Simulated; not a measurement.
# Gd2Mo2C3 (C2/m): response to moved atoms and strain, part 2 of 2

How does Gd2Mo2C3 (C2/m) push back when it is distorted? Each run changes the relaxed cell in one way.

DFT PBE+U (U_eff = 6 eV on Gd 4f), scalar-relativistic, plane waves, PAW. Earlier steps stand in the parts before.

### Step 3. Strain e4 = +0.01, atoms carried along

input.yaml

```yaml
crystal:
  lattice:
    - [5.9618510147, -1.6876943452, -0.0288376062]
    - [5.9618510147, 1.6874903488, -0.0119616828]
    - [-2.2874628903, 0.0265700421, 5.3140084237]
  atoms:
    - { symbol: Gd, position: [0.3913676235, 0.3913676235, 0.1798239026], spin: 7.64 }
    - { symbol: Gd, position: [0.6086323765, 0.6086323765, 0.8201760974], spin: 7.64 }
    - { symbol: Mo, position: [0.1585233366, 0.1585233366, 0.3243334197] }
    - { symbol: Mo, position: [0.8414766634, 0.8414766634, 0.6756665803] }
    - { symbol: C, position: [0.2496322319, 0.2496322319, 0.7296116842] }
    - { symbol: C, position: [0.7503677681, 0.7503677681, 0.2703883158] }
    - { symbol: C, position: [0.0, 0.0, 0.0] }
basis:
  ecutwfc: 420
  ecutrho_ratio: 4
kpoints:
  mp_grid: { grid: [8, 8, 6] }
hamiltonian:
  xc: pbe
  hubbard:
    sites:
      - { species: Gd, l: f, u_eff: 6.0, starting_ns: start.occupation_matrices }
    ns_hold: { iters: 6 }
scf:
  occupations: { method: gaussian, width: 0.05 }
  lower_state_search: "off"
output:
  forces: true
  stress: true
  eigenvalues: true
  populations: true
  hubbard: { sites: [{ species: Gd, l: f }] }
magnetization:
  spin_polarized: true
```

The open shells start from the occupation matrices of the run at the neighbouring geometry (file start.occupation_matrices).

Launch:

```console
$ dft run input.yaml --threads 4 --pin off --max-ram 8192MiB --backend cpu --events-out ev --progress --plain --runs-dir out
```

Output:

```text
Warning: RAYON_NUM_THREADS=4 ignored (pool sized by the plan → 4); use --threads N
Gd: projections on atomic orbitals take those of the free atom [Kr 4d10] 4f7 5s2 5p6 5d1 6s2, of charge +0.00 (hamiltonian.pseudopotentials.projection_atoms); the dataset's partial waves leave at most 2.5e-4 of an orbital's norm unspanned inside its sphere
Mo: projections on atomic orbitals take those of the free atom [Ar 3d10] 4s2 4p6 4d5 5s1, of charge +0.00 (hamiltonian.pseudopotentials.projection_atoms); the dataset's partial waves leave at most 6.0e-6 of an orbital's norm unspanned inside its sphere
C: projections on atomic orbitals take those of the free atom [He] 2s2 2p2, of charge +0.00 (hamiltonian.pseudopotentials.projection_atoms); the dataset's partial waves leave at most 3.7e-9 of an orbital's norm unspanned inside its sphere
hamiltonian.hubbard.sites[].starting_ns: atoms 0, 1 take their starting occupation matrices from start.occupation_matrices, whose run converged (SHA-256 )
Engine: dft, aarch64-unknown-linux-gnu
Pseudopotentials: kind: paw
Pseudopotential: Gd, paw, valence charge 18, recommended cutoff 420 eV (normal), Gd.paw
Pseudopotential: Mo, paw, valence charge 14, recommended cutoff 420 eV (normal), Mo.paw
Pseudopotential: C, paw, valence charge 4, recommended cutoff 420 eV (normal), C.paw
Functional definition: PBE
  parameter kappa = 0.804
  parameter beta = 0.06672455060314922
  exchange = pbe_x(kappa = kappa, mu = beta*pi^2/3)
  correlation = pbe_c(beta = beta)
Crystal: 7 atoms, lattice volume = 106.770 Å³
Basis set: ecut = 420 eV, 2097 PW (Γ), exchange–correlation on 90×90×80 points (8 copies of the dense FFT grid, shifted against one another)
Bands: 55, of which v1, the nominal top of the filled ones, is band 38 counted from 1 (37 counted from 0)
Symmetry: 2 space group operations
Space group: P-1 (ITA 2), of the structure as read, at distance tolerance 4.7e-5 Å
Magnetic group: BNS 2.4 (UNI 4), of the structure as read, at distance tolerance 4.7e-5 Å
k-points: 196 of 384
Non-local potential: Gd, projectors of the file, l = 0: 3, l = 1: 2, l = 2: 2, l = 3: 3
Non-local potential: Mo, projectors of the file, l = 0: 3, l = 1: 2, l = 2: 2, l = 3: 1
Non-local potential: C, projectors of the file, l = 0: 2, l = 1: 2, l = 2: 1
PAW form: soft (Blöchl's): semilocal exchange-correlation on the pseudo side does not see the compensation charge
PAW one-centre angular grid: Gd, 590 points (default); XC on 64 Gauss nodes
PAW one-centre angular grid: Mo, 590 points (default); XC on 64 Gauss nodes
PAW one-centre angular grid: C, 110 points (default); XC on 64 Gauss nodes
Initial density: superposition of atomic densities (chi_scale 0.1, normalization cell, long waves kept (reshape's long-wave potential 0.04 eV rms))
Starting moments: Σ|m| = 15.28 μB on 2 of 7 sites
Initial wavefunctions: pseudopotential atomic-orbital guess
Functional: x = pbe(κ = 0.804, μ = 0.2195149727645171), c = pbe(β = 0.06672455060314922)
SCF iter   1: F=—  HF=-29340.331874 eV  |F-HF|=—  |Δ(HF+E_count)|=         —  Δρ=2.29e-1 (↑1.99e-1 ↓2.29e-1)  dr2=8.87e1  dr2_m=3.64e1  M=15.601 μB ∫|m|=15.996 μB  β_m=1.00  ethr=3.10e-3  ⟨swp⟩=6.1  Hψ=73747  notcnv=0  defer=29
preconditioner: auto → Kerker (q_TF=auto, 2.578 Å⁻¹)  [metal: Δε(μ)=0.001 eV  Ē_g=11.984 eV  σ=0.050 eV  W_gap=0.01  n_scr=38 (ndim 8)  ℏωp=26.9 eV  f_vac=0.000  D(μ)=3.44/eV (n_scr^D=28)]
spin=Collinear: Kerker preconditioning applied to the charge; magnetization (m = ρ↑ − ρ↓) channel mixes plain (no charge-response kernel on spin).
SCF iter   2: F=—  HF=-29322.638866 eV  |F-HF|=—  |Δ(HF+E_count)|=    1.77e1  Δρ=5.43e-2 (↑4.91e-2 ↓5.43e-2)  dr2=2.56e1  dr2_m=2.16e-1  M=14.538 μB ∫|m|=15.179 μB  β_m=1.00  ethr=3.10e-3  ⟨swp⟩=3.2  Hψ=49780  notcnv=0  defer=1747
SCF iter   3: F=—  HF=-29324.896934 eV  |F-HF|=—  |Δ(HF+E_count)|=    2.26e0  Δρ=2.12e-2 (↑1.97e-2 ↓2.12e-2)  dr2=1.78e0  dr2_m=7.22e-3  M=14.171 μB ∫|m|=14.826 μB  β_m=0.30  ethr=3.10e-3  ⟨swp⟩=4.2  Hψ=63311  notcnv=0  defer=1678
SCF iter   4: F=—  HF=-29328.411497 eV  |F-HF|=—  |Δ(HF+E_count)|=    3.51e0  Δρ=1.54e-2 (↑1.54e-2 ↓1.37e-2)  dr2=2.30e0  dr2_m=3.47e-3  M=14.182 μB ∫|m|=14.849 μB  β_m=0.30  ethr=2.34e-3  ⟨swp⟩=3.2  Hψ=45281  notcnv=0  defer=1656
SCF iter   5: F=—  HF=-29329.776001 eV  |F-HF|=—  |Δ(HF+E_count)|=    1.36e0  Δρ=6.14e-3 (↑5.65e-3 ↓6.14e-3)  dr2=2.56e-1  dr2_m=5.22e-3  M=14.139 μB ∫|m|=14.766 μB  β_m=1.00  ethr=2.34e-3  ⟨swp⟩=3.9  Hψ=39125  notcnv=0  defer=1655
SCF iter   6: F=—  HF=-29330.436483 eV  |F-HF|=—  |Δ(HF+E_count)|=   6.60e-1  Δρ=2.36e-3 (↑2.36e-3 ↓2.28e-3)  dr2=3.49e-2  dr2_m=4.84e-4  M=14.115 μB ∫|m|=14.723 μB  β_m=0.30  ethr=3.37e-4  ⟨swp⟩=2.8  Hψ=38440  notcnv=0  defer=1661
SCF iter   7: F=—  HF=-29330.782511 eV  |F-HF|=—  |Δ(HF+E_count)|=   3.46e-1  Δρ=1.37e-3 (↑1.25e-3 ↓1.37e-3)  dr2=7.65e-3  dr2_m=6.60e-4  M=14.112 μB ∫|m|=14.728 μB  β_m=1.00  ethr=4.60e-5  ⟨swp⟩=2.9  Hψ=42213  notcnv=0  defer=1661
Mixer restart at iter 7: flushing history
SCF iter   8: F=—  HF=-29330.963021 eV  |F-HF|=—  |Δ(HF+E_count)|=         —  Δρ=8.18e-4 (↑8.08e-4 ↓8.18e-4)  dr2=4.05e-3  dr2_m=7.11e-5  M=14.104 μB ∫|m|=14.715 μB  β_m=1.00  ethr=1.01e-5  ⟨swp⟩=2.6  Hψ=37160  notcnv=0  defer=1656
SCF iter   9: F=—  HF=-29331.048201 eV  |F-HF|=—  |Δ(HF+E_count)|=   8.52e-2  Δρ=4.62e-4 (↑4.55e-4 ↓4.62e-4)  dr2=9.90e-4  dr2_m=2.22e-5  M=14.101 μB ∫|m|=14.707 μB  β_m=0.30  ethr=5.33e-6  ⟨swp⟩=2.6  Hψ=38871  notcnv=0  defer=1656
Mixer restart at iter 9: flushing history
spin-set hold released at iteration 9 (settled: charge residual and site-moment steps within their bounds): the magnetisation degrees of freedom join the quasi-Newton model from the next iteration; the mixer history was flushed
SCF iter  10: F=—  HF=-29331.088355 eV  |F-HF|=—  |Δ(HF+E_count)|=   4.02e-2  Δρ=4.27e-4 (↑3.03e-4 ↓4.27e-4)  dr2=3.94e-4  dr2_m=4.93e-5  M=14.100 μB ∫|m|=14.704 μB  β_m=0.65  ethr=1.30e-6  ⟨swp⟩=2.3  Hψ=37914  notcnv=0  defer=1656
SCF iter  11: F=—  HF=-29331.128588 eV  |F-HF|=—  |Δ(HF+E_count)|=   4.02e-2  Δρ=3.13e-4 (↑3.13e-4 ↓2.01e-4)  dr2=1.15e-4  dr2_m=5.11e-5  M=14.098 μB ∫|m|=14.697 μB  β_m=0.73  ethr=5.18e-7  ⟨swp⟩=2.9  Hψ=42447  notcnv=0  defer=1658
SCF iter  12: F=—  HF=-29331.128600 eV  |F-HF|=—  |Δ(HF+E_count)|=   1.19e-5  Δρ=1.07e-4 (↑1.07e-4 ↓9.20e-5)  dr2=4.01e-5  dr2_m=4.48e-6  M=14.099 μB ∫|m|=14.696 μB  β_m=0.80  ethr=1.51e-7  ⟨swp⟩=2.1  Hψ=31458  notcnv=0  defer=1658
SCF iter  13: F=—  HF=-29331.128631 eV  |F-HF|=—  |Δ(HF+E_count)|=   3.10e-5  Δρ=4.58e-5 (↑4.58e-5 ↓3.54e-5)  dr2=1.14e-5  dr2_m=2.89e-7  M=14.098 μB ∫|m|=14.696 μB  β_m=0.82  ethr=5.27e-8  ⟨swp⟩=2.0  Hψ=29882  notcnv=0  defer=1656
SCF iter  14: F=—  HF=-29331.128630 eV  |F-HF|=—  |Δ(HF+E_count)|=   1.17e-6  Δρ=2.19e-5 (↑2.19e-5 ↓1.62e-5)  dr2=2.39e-6  dr2_m=1.00e-7  M=14.098 μB ∫|m|=14.695 μB  β_m=0.91  ethr=1.50e-8  ⟨swp⟩=1.4  Hψ=22333  notcnv=0  defer=1657
SCF iter  15: F=—  HF=-29331.128630 eV  |F-HF|=—  |Δ(HF+E_count)|=   1.69e-7  Δρ=8.66e-6 (↑8.66e-6 ↓7.21e-6)  dr2=4.90e-7  dr2_m=2.84e-9  M=14.098 μB ∫|m|=14.695 μB  β_m=0.72  ethr=3.14e-9  ⟨swp⟩=2.0  Hψ=32446  notcnv=0  defer=1656
SCF iter  16: F=-29331.128630 eV  HF=-29331.128630 eV  |F-HF|=1.33e-8  |Δ(HF+E_count)|=   1.62e-7  Δρ=2.21e-6 (↑1.53e-6 ↓2.21e-6)  dr2=2.07e-8  dr2_m=4.02e-10  M=14.098 μB ∫|m|=14.695 μB  ethr=1.32e-10  ⟨swp⟩=12.6  Hψ=117248  notcnv=0
SCF 1 converged in 16 iterations: F = -29331.128630 eV  dr2 = 2.07e-8
SCF converged after 16 iterations
Magnetization: 14.0983 μB (45.0492 up, 30.9508 down)
Absolute magnetization: 14.6953 μB (∫|ρ↑−ρ↓|, with the PAW one-centre terms)
Spin contamination: 0.0876 ħ² per cell (⟨S²⟩ above its minimum at these occupations)
Per-site moments (μB) at R_I (Å): [(6.9431291226993315, 1.0214732120162977), (6.943129122699333, 1.021473212016298), (-0.05500262660601851, 0.8520763358910127), (-0.05500262660601756, 0.8520763358910124), (-0.0308167313864537, 0.8659923285128565), (-0.030816731386453425, 0.8659923285128568), (-0.04295449210678047, 0.8520763358910124)]
Free energy (F): -29331.128630 eV
Harris-Foulkes:  -29331.128630 eV  (|F-HF|=1.33e-8)
Internal energy: -29331.126033 eV  (E = F + TS)
E sigma→0 (E₀):  -29331.127331 eV
Entropy (-TS):   -0.002597 eV (-0.371 meV/atom)
Fermi energy:    15.436511 eV
--- Per-component energies (eV) ---
  E_band       = -137.258727
  E_kinetic    = 1957.247498
  E_local      = -5940.308058  (includes V_loc(G=0)·N_el)
  E_nonlocal   = 931.430903
  E_hartree    = 2304.931076
  E_xc         = -982.456588
  E_vxc        = -1148.752651  (∫ρ·V_xc dr)
  E_hubbard    = 0.222492  (on-site DFT+U / exact-exchange correction)
  E_vhub       = -41.671575  (the Hubbard potential's part of the band-sum identity)
  E_paw        = -19591.009361  (= ΣΔE_a)
  E_vpaw       = -505.062845  (= ΣTr[D̂ρ^β])
  E_aug_tail   = 0.000081  (compensation charges beyond the density's cutoff)
  E_ewald      = -8011.184075
  E_smearing   = -0.002597  (= −TS)
  E_closure    = 0.000000  (closes the sum)
  Σ components = -29331.128630   (vs F -29331.128630, Δ=0.00e0)
--- Specified on-site occupations, and those of the state reported ---
  electrons in the specified blocks: 14.0388 specified, 14.0389 found
  site 0 (l=f) ↑: largest change of an orbital's occupation 0.0000; electrons 6.9911 specified, 6.9911 found; spectral distance 0.0000
  site 1 (l=f) ↑: largest change of an orbital's occupation 0.0000; electrons 6.9911 specified, 6.9911 found; spectral distance 0.0000
  site 0 (l=f) ↓: largest change of an orbital's occupation 0.0000; electrons 0.0283 specified, 0.0283 found; spectral distance 0.0000
  site 1 (l=f) ↓: largest change of an orbital's occupation 0.0000; electrons 0.0283 specified, 0.0283 found; spectral distance 0.0000
--- Forces (eV/Å), atoms counted from 1 ---
  atom   1  Gd     0.00007456    -0.05375086     0.00088006
  atom   2  Gd    -0.00007456     0.05375086    -0.00088006
  atom   3  Mo     0.00036724     0.02533222    -0.00071124
  atom   4  Mo    -0.00036724    -0.02533222     0.00071124
  atom   5  C      0.00110737    -0.01133551    -0.00061105
  atom   6  C     -0.00110737     0.01133551     0.00061105
  atom   7  C      0.00000000     0.00000000     0.00000000
  max |Σ_I F_I| component: 0.00e0 eV/Å
--- Stress (GPa, compression-positive) ---
        0.000193       0.052984      -0.003672
        0.052984      -0.005689      -1.055180
       -0.003672      -1.055180      -0.015904
  P = ⅓ Tr σ = -0.0071 GPa (-0.071 kbar)
--- Band table (eV; the first three rows and the last of 392) ---
  k-point 0 ↑: bands = ["-45.4975", "-45.4276", "-29.0172", "-28.9779", "-19.8676", "-19.6491", "-19.5833", "-19.4717", "-19.4667", "-19.4220", "-6.7437", "-6.5527", "-6.4761", "-6.2446", "-6.1263", "-6.0969", "4.0381", "5.2071", "6.1845", "8.2405", "8.2744", "8.2836", "8.2883", "8.2920", "8.3036", "8.3190", "8.3301", "8.3504", "8.3534", "8.3673", "8.3718", "8.3929", "8.4519", "10.1446", "10.7583", "11.4859", "11.8187", "11.9698", "12.4315", "12.7808", "13.6013", "13.9086", "14.3796", "14.7085", "14.7472", "15.5804", "16.2254", "16.9978", "17.5802", "17.8760", "18.3382", "18.6934", "19.3400", "19.5451", "19.8701"]
  k-point 1 ↑: bands = ["-45.4975", "-45.4276", "-29.0151", "-28.9801", "-19.8657", "-19.6493", "-19.5829", "-19.4717", "-19.4664", "-19.4236", "-6.7244", "-6.5596", "-6.4785", "-6.2644", "-6.1323", "-6.0913", "4.1705", "5.1858", "6.0818", "8.2397", "8.2633", "8.2788", "8.2933", "8.2953", "8.2972", "8.3255", "8.3306", "8.3521", "8.3525", "8.3649", "8.3667", "8.3969", "8.4375", "10.2110", "10.6808", "11.7381", "11.8482", "11.9740", "12.4231", "12.7263", "13.1710", "13.7381", "14.3585", "14.7670", "15.0118", "15.6927", "16.1004", "17.1143", "17.5504", "18.0908", "18.2980", "18.5085", "19.2981", "19.7203", "19.7909"]
  k-point 2 ↑: bands = ["-45.4974", "-45.4277", "-29.0097", "-28.9858", "-19.8619", "-19.6497", "-19.5823", "-19.4716", "-19.4660", "-19.4267", "-6.6803", "-6.5758", "-6.4803", "-6.3098", "-6.1411", "-6.0835", "4.5108", "5.1286", "5.8047", "8.2279", "8.2443", "8.2711", "8.2849", "8.2971", "8.3075", "8.3299", "8.3391", "8.3509", "8.3551", "8.3559", "8.3647", "8.4016", "8.4133", "10.4882", "10.8035", "11.7375", "11.8935", "11.9566", "11.9794", "12.6242", "13.0448", "13.5297", "14.3411", "14.8604", "15.6215", "15.7514", "15.9256", "17.2282", "17.2396", "18.1677", "18.2699", "18.4102", "19.2534", "19.5793", "20.1686"]
  k-point 195 ↓: bands = ["-45.5539", "-45.4841", "-25.9284", "-25.8873", "-19.9154", "-19.7046", "-19.6595", "-19.5532", "-19.5222", "-19.4742", "-4.6247", "-4.5030", "-4.2279", "-3.9673", "-3.8454", "-3.7708", "4.9367", "5.2414", "5.6848", "10.4038", "11.1362", "11.6545", "11.7457", "11.8635", "12.0791", "12.3874", "13.3138", "13.8460", "14.7632", "14.8325", "14.9788", "15.0168", "16.4888", "16.7671", "18.3397", "18.7921", "18.8973", "19.0565", "19.2294", "19.2720", "19.2994", "19.3882", "19.5028", "19.5902", "19.6698", "19.6858", "19.6974", "19.6992", "19.7178", "19.7640", "19.7978", "19.9777", "20.3624", "20.3667", "20.4224"]
Occupation matrices written to <dir>
--- Löwdin populations: 7 sites ---
  site symbol       q [e]    m [muB]
     0     Gd     17.6003     7.1981
     1     Gd     17.6003     7.1981
     2     Mo     13.4249    -0.0838
     3     Mo     13.4249    -0.0838
     4      C      4.5783    -0.0368
     5      C      4.5783    -0.0368
     6      C      4.6014    -0.0591
  spilling = 0.002519 (of n_electrons = 76.000000)
--- Occupation matrices: 2 shells (run DFT+U table (all-electron-ortho-atomic); ε = 1.24e-4) ---
  Gd0 f_4F: site group C1 (1)
  Gd0 f_4F up     Tr n = 6.9911  λ = 0.998 0.998 0.999 0.999 0.999 0.999 1.000  [y(3x2-y2) 0.56 A(1.00) | z3 0.78 A(1.00) | xz2 0.59 A(1.00) | yz2 0.78 A(1.00) | 2× xyz 0.25 A(1.00) | z(x2-y2) 0.56 A(1.00)]
  Gd0 f_4F dn     Tr n = 0.0283  λ = 0.002 0.003 0.003 0.004 0.005 0.006 0.006  [y(3x2-y2) 0.42 A(1.00) | z(x2-y2) 0.95 A(1.00) | z3 0.60 A(1.00) | yz2 0.60 A(1.00) | xz2 0.56 A(1.00) | x(x2-3y2) 0.73 A(1.00) | y(3x2-y2) 0.54 A(1.00)]
  specified occupation → Gd0 f_4F up: matrix, ‖Δ‖_F = 0.0001, Tr Δ = +0.0000, displaced = 0.0001, d_λ = 0.0000; orbital distance = 0.0723
  specified occupation → Gd0 f_4F dn: matrix, ‖Δ‖_F = 0.0001, Tr Δ = -0.0000, displaced = 0.0001, d_λ = 0.0000; orbital distance = 0.0000
  Gd1 f_4F: site group C1 (1)
  Gd1 f_4F up     Tr n = 6.9911  λ = 0.998 0.998 0.999 0.999 0.999 0.999 1.000  [y(3x2-y2) 0.56 A(1.00) | z3 0.78 A(1.00) | xz2 0.59 A(1.00) | yz2 0.78 A(1.00) | 2× xyz 0.25 A(1.00) | z(x2-y2) 0.56 A(1.00)]
  Gd1 f_4F dn     Tr n = 0.0283  λ = 0.002 0.003 0.003 0.004 0.005 0.006 0.006  [y(3x2-y2) 0.42 A(1.00) | z(x2-y2) 0.95 A(1.00) | z3 0.60 A(1.00) | yz2 0.60 A(1.00) | xz2 0.56 A(1.00) | x(x2-3y2) 0.73 A(1.00) | y(3x2-y2) 0.54 A(1.00)]
  specified occupation → Gd1 f_4F up: matrix, ‖Δ‖_F = 0.0001, Tr Δ = +0.0000, displaced = 0.0001, d_λ = 0.0000; orbital distance = 0.0723
  specified occupation → Gd1 f_4F dn: matrix, ‖Δ‖_F = 0.0001, Tr Δ = -0.0000, displaced = 0.0001, d_λ = 0.0000; orbital distance = 0.0000
  Tr n, λ and their labels are of the run-group-symmetrised matrices; stabiliser: 2 of 4 elements of G0×{1,Θ} (closed), max defect 8.3e-16 at τ = 2.6e-5
```

It took 74 s on 4 threads of Arm Neoverse V1, shared host; peak memory 2.3 GiB.

In short: volume 15.253 Å³/atom, pressure -0.01 GPa, no gap, moments in the atoms' spheres Gd 6.94; Mo -0.06 μB.

Forces on the atoms, as numbers:

| atom | x (eV/Å) | y (eV/Å) | z (eV/Å) |
| --- | --- | --- | --- |
| Gd1 | 0.000 | -0.054 | 0.001 |
| Gd2 | 0.000 | 0.054 | -0.001 |
| Mo3 | 0.000 | 0.025 | -0.001 |
| Mo4 | 0.000 | -0.025 | 0.001 |
| C5 | 0.001 | -0.011 | -0.001 |
| C6 | -0.001 | 0.011 | 0.001 |

### Step 4. The distortions side by side

The summary covers parts 1 to 2.

| change | change of free energy (meV/atom) | largest force (eV/Å) | largest change of stress (GPa) |
| --- | --- | --- | --- |
| atom 7 (C) moved 0.02 Å along z | 0.32 | 0.234 | 0.02 |
| strain e4 = +0.01, atoms carried along | 0.50 | 0.054 | 1.06 |

Moving atom 7 by 0.02 Å meets a restoring force of 0.225 eV/Å along the move, a force constant of about 11.2 eV/Å². The strain e4 = +0.01 changes that stress component by -1.06 GPa (compression positive), a ratio of 106 GPa; that is a secant over a finite strain with the atoms carried along, not the elastic constant. No change lowers the energy by more than 0.5 meV/atom; other distortions weren't tried. With a Hubbard U or exact exchange the result depends on the state in which the open shell ends, and a lower one can't be excluded. Spin–orbit coupling is left out, though the cell holds Gd; it splits the 4f levels.
